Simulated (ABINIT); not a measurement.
HfMoC2:

```
CELL_PARAMETERS angstrom
3.19142 0.00000 0.00000
0.00000 3.19142 0.00000
0.00000 0.00000 4.48516
ATOMIC_POSITIONS crystal
Hf 0.00000 0.00000 0.00000
Mo 0.50000 0.50000 0.50000
C 0.50000 0.50000 0.00000
C 0.00000 0.00000 0.50000
```

The cell comes from a database or a generator and needn't be the stable form of this composition.

Base run:

```yaml
Program: ABINIT 10.8.3 (patched build)
Functional: LDA
Potentials_or_basis: JTH PAW LDA v2.0
Cutoff: 517 eV
k_mesh: 8 × 8 × 6
Occupations: fermi-dirac, width 0.05 eV
Spin: no spin polarisation
```

Its results: band gap on the k mesh none (metal or under the smearing width); pressure -14.4 GPa.

The run is repeated on the same cell with these changes: functional from LDA to PBEsol; potentials or basis from JTH PAW LDA v2.0 to PseudoDojo NC SR PBEsol v0.4.1 standard; cutoff from 517 eV to 1116 eV. What comes out?

Band gap on the k mesh none (metal or under the smearing width); pressure -8.4 GPa.

Caveats: spin-orbit coupling is left out, which moves the levels of the heavy elements.

Wall time of the runs with 4 atoms in the input: LDA band structure, 1.7 min; PBEsol band structure, 14 min. They ran on one thread of Arm Neoverse V1. Launch command: `abinit run.abi > log 2>&1`. This isn't a like-for-like benchmark. The hosts were shared with other jobs.
